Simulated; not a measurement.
# TbMo: from a guess to a relaxed structure

The task: take a trial cell of TbMo to zero force and stress.

Method: DFT PBE, scalar-relativistic, plane waves, PAW; 4f electrons in the core of a trivalent norm-conserving potential.

1 further run of the same task is left out (it didn't finish). Runs told in other sessions of the task aren't counted.

## (1) The starting structure

The structure is orthorhombic, space group Cmmm (No. 65). Conventional cell: a = 3.496 Å, b = 5.043 Å, c = 4.843 Å, α = 90.00°, β = 90.00°, γ = 90.00°. Tb (site symmetry mmm) has 4 Mo at 2.99 Å and 4 Tb at 3.07 Å in its first shell of neighbours. Mo (site symmetry mmm) has 4 Tb at 2.99 Å and 4 Mo at 3.07 Å in its first shell of neighbours.

As a file:

```
Tb Mo
1.0
     1.74795   -2.52143    0.00000
     1.74795    2.52143    0.00000
     0.00000    0.00000    4.84286
Tb Mo
1 1
Direct
  0.00000 0.00000 0.00000
  0.50000 0.50000 0.50000
```

Recipe of the guess: species swapped into a database cell of NbTc (Cmmm, No. 65), with Tb on the Nb sites and Mo on the Tc sites. Its size is a rough estimate.

## (2) Probe: one point on a coarse mesh

Input file input.yaml:

```yaml
crystal:
  lattice:
    - [1.74795027, -2.52142807, 0.0]
    - [1.74795027, 2.52142807, 0.0]
    - [0.0, 0.0, 4.84285509]
  atoms:
    - { symbol: Tb, position: [0.0, 0.0, 0.0] }
    - { symbol: Mo, position: [0.5, 0.5, 0.5] }
basis:
  ecutwfc: 690
kpoints:
  mp_grid: { grid: [6, 6, 4] }
hamiltonian:
  xc: pbe
  pseudopotentials:
    kind: paw
    paw: { Tb: "pseudopotentials/pbe/nc/lanthanide_3plus/Tb.nc.paw" }
scf:
  occupations: { method: gaussian, width: 0.1 }
  lower_state_search: "off"
output:
  forces: true
  stress: true
  eigenvalues: true
```

Launch:

```sh
$ dft run input.yaml --threads 1 --pin off --max-ram 2560MiB --backend cpu --events-out ev --progress --plain --runs-dir out
```

The log of the run (excerpt; [...] marks lines left out):

```text
Warning: RAYON_NUM_THREADS=1 ignored (pool sized by the plan → 1); use --threads N
Tb: read from a norm-conserving record beside PAW files; such a site has no one-centre terms, and under a hybrid no exact exchange with its core (scaled_semilocal), whatever hamiltonian.pseudopotentials.frozen_core_exchange says
[...]
Pseudopotentials: kind: paw
Pseudopotential: Tb, nc, valence charge 11, recommended cutoff 680.284656 eV (normal), <dir>
Pseudopotential: Mo, paw, valence charge 14, recommended cutoff 420 eV (normal), Mo.paw
Functional definition: PBE
[...]
Crystal: 2 atoms, lattice volume = 42.688 Å³
Basis set: ecut = 690 eV, 1769 PW (Γ), exchange–correlation on 54×54×90 points (8 copies of the dense FFT grid, shifted against one another)
Bands: 17, of which v1, the nominal top of the filled ones, is band 13 counted from 1 (12 counted from 0)
Symmetry: 8 space group operations
Space group: Cmmm (ITA 65), of the structure as read, at distance tolerance 3.5e-5 Å
k-points: 39 of 144
[...]
SCF iter   1: F=—  HF=-6116.816635 eV  |F-HF|=—  |Δ(HF+E_count)|=         —  Δρ=1.07e-1  dr2=1.24e1  ethr=3.10e-3  ⟨swp⟩=6.2  Hψ=3416  notcnv=0
[...]
SCF iter   9: F=-6115.212629 eV  HF=-6115.212629 eV  |F-HF|=1.78e-8  |Δ(HF+E_count)|=   2.26e-8  Δρ=9.98e-6  dr2=3.25e-8  ethr=4.00e-10  ⟨swp⟩=7.4  Hψ=3308  notcnv=0
[...]
SCF converged after 9 iterations
Free energy (F): -6115.212629 eV
[...]
E sigma→0 (E₀):  -6115.201846 eV
Entropy (-TS):   -0.021564 eV (-10.782 meV/atom)
Fermi energy:    15.096547 eV
[...]
--- Forces (eV/Å), atoms counted from 1 ---
  atom   1  Tb     0.00000000     0.00000000     0.00000000
  atom   2  Mo    -0.00000000    -0.00000000     0.00000000
[...]
--- Stress (GPa, compression-positive) ---
        0.632746       0.000000      -0.000000
        0.000000      -3.894739      -0.000000
       -0.000000      -0.000000      -2.520918
  P = ⅓ Tr σ = -1.9276 GPa (-19.276 kbar)
--- Band table (eV; the first three rows and the last of 39) ---
  k-point 0: bands = ["-45.3120", "-29.8593", "-19.3867", "-19.2362", "-19.1611", "-6.6138", "-6.0643", "-5.8492", "9.7003", "12.0204", "13.8067", "15.2446", "15.5723", "16.7434", "16.7705", "17.3506", "17.9948"]
[...]
```

It took 7.3 s on 1 thread of Intel Xeon at 2.50GHz (Skylake/Cascade Lake), shared host; peak memory 0.35 GiB.

From the probe: pressure -1.9 GPa, largest force 0.00 eV/Å, gap on this mesh none (metal). The relaxation goes to the converged mesh at once.

## (3) Spin check on a coarse mesh

Edit input.yaml of step 2 so:

```diff
@@ -7,3 +7,3 @@
     - { symbol: Tb, position: [0.0, 0.0, 0.0] }
-    - { symbol: Mo, position: [0.5, 0.5, 0.5] }
+    - { symbol: Mo, position: [0.5, 0.5, 0.5], spin: 1.0 }
 basis:
@@ -24 +24,4 @@
   eigenvalues: true
+  populations: true
+magnetization:
+  spin_polarized: true
```

Launch:

```sh
$ dft run input.yaml --threads 1 --pin off --max-ram 2560MiB --backend cpu --events-out ev --progress --plain --runs-dir out
```

The log of the run (excerpt; [...] marks lines left out):

```text
[...]
SCF converged after 26 iterations
Magnetization: 0.0924 μB (12.5462 up, 12.4538 down)
Absolute magnetization: 0.0924 μB (∫|ρ↑−ρ↓|, with the PAW one-centre terms)
Spin contamination: 0.0004 ħ² per cell (⟨S²⟩ above its minimum at these occupations)
Per-site moments (μB) at R_I (Å): [(0.009002313902395882, 1.231893904964192), (0.060230124990092254, 1.231893904964192)]
Free energy (F): -6115.212633 eV
[...]
E sigma→0 (E₀):  -6115.201966 eV
Entropy (-TS):   -0.021333 eV (-10.666 meV/atom)
Fermi energy:    15.096920 eV
[...]
--- Forces (eV/Å), atoms counted from 1 ---
  atom   1  Tb     0.00000000     0.00000000     0.00000000
  atom   2  Mo     0.00000000    -0.00000000     0.00000000
[...]
--- Stress (GPa, compression-positive) ---
        0.619042       0.000000      -0.000000
        0.000000      -3.897471      -0.000000
       -0.000000      -0.000000      -2.487139
  P = ⅓ Tr σ = -1.9219 GPa (-19.219 kbar)
--- Band table (eV; the first three rows and the last of 78) ---
  k-point 0 ↑: bands = ["-45.3307", "-29.8612", "-19.4103", "-19.2584", "-19.1776", "-6.6175", "-6.0662", "-5.8511", "9.6868", "12.0088", "13.7917", "15.2087", "15.5493", "16.7357", "16.7517", "17.3373", "17.9824"]
[...]
--- Löwdin populations: 2 sites ---
  site symbol       q [e]    m [muB]
     0     Tb     11.0233     0.0145
     1     Mo     13.9026     0.0759
  spilling = 0.002964 (of n_electrons = 25.000000)
```

It took 40 s on 1 thread of Intel Xeon at 2.50GHz (Skylake/Cascade Lake), shared host; peak memory 0.41 GiB.

Site by site:

| atom | moment in the atom's sphere (μB) | Löwdin electrons |
| --- | --- | --- |
| Tb1 | 0.01 | 11.02 |
| Mo2 | 0.06 | 13.90 |

The same cell is solved with trial moments on Mo. The largest site moment that stays is 0.06 μB and the cell's total 0.09 μB. The workflow keeps spin only above 0.25 μB on a site, so the next run goes without spin.

[end of part 1 of 2]
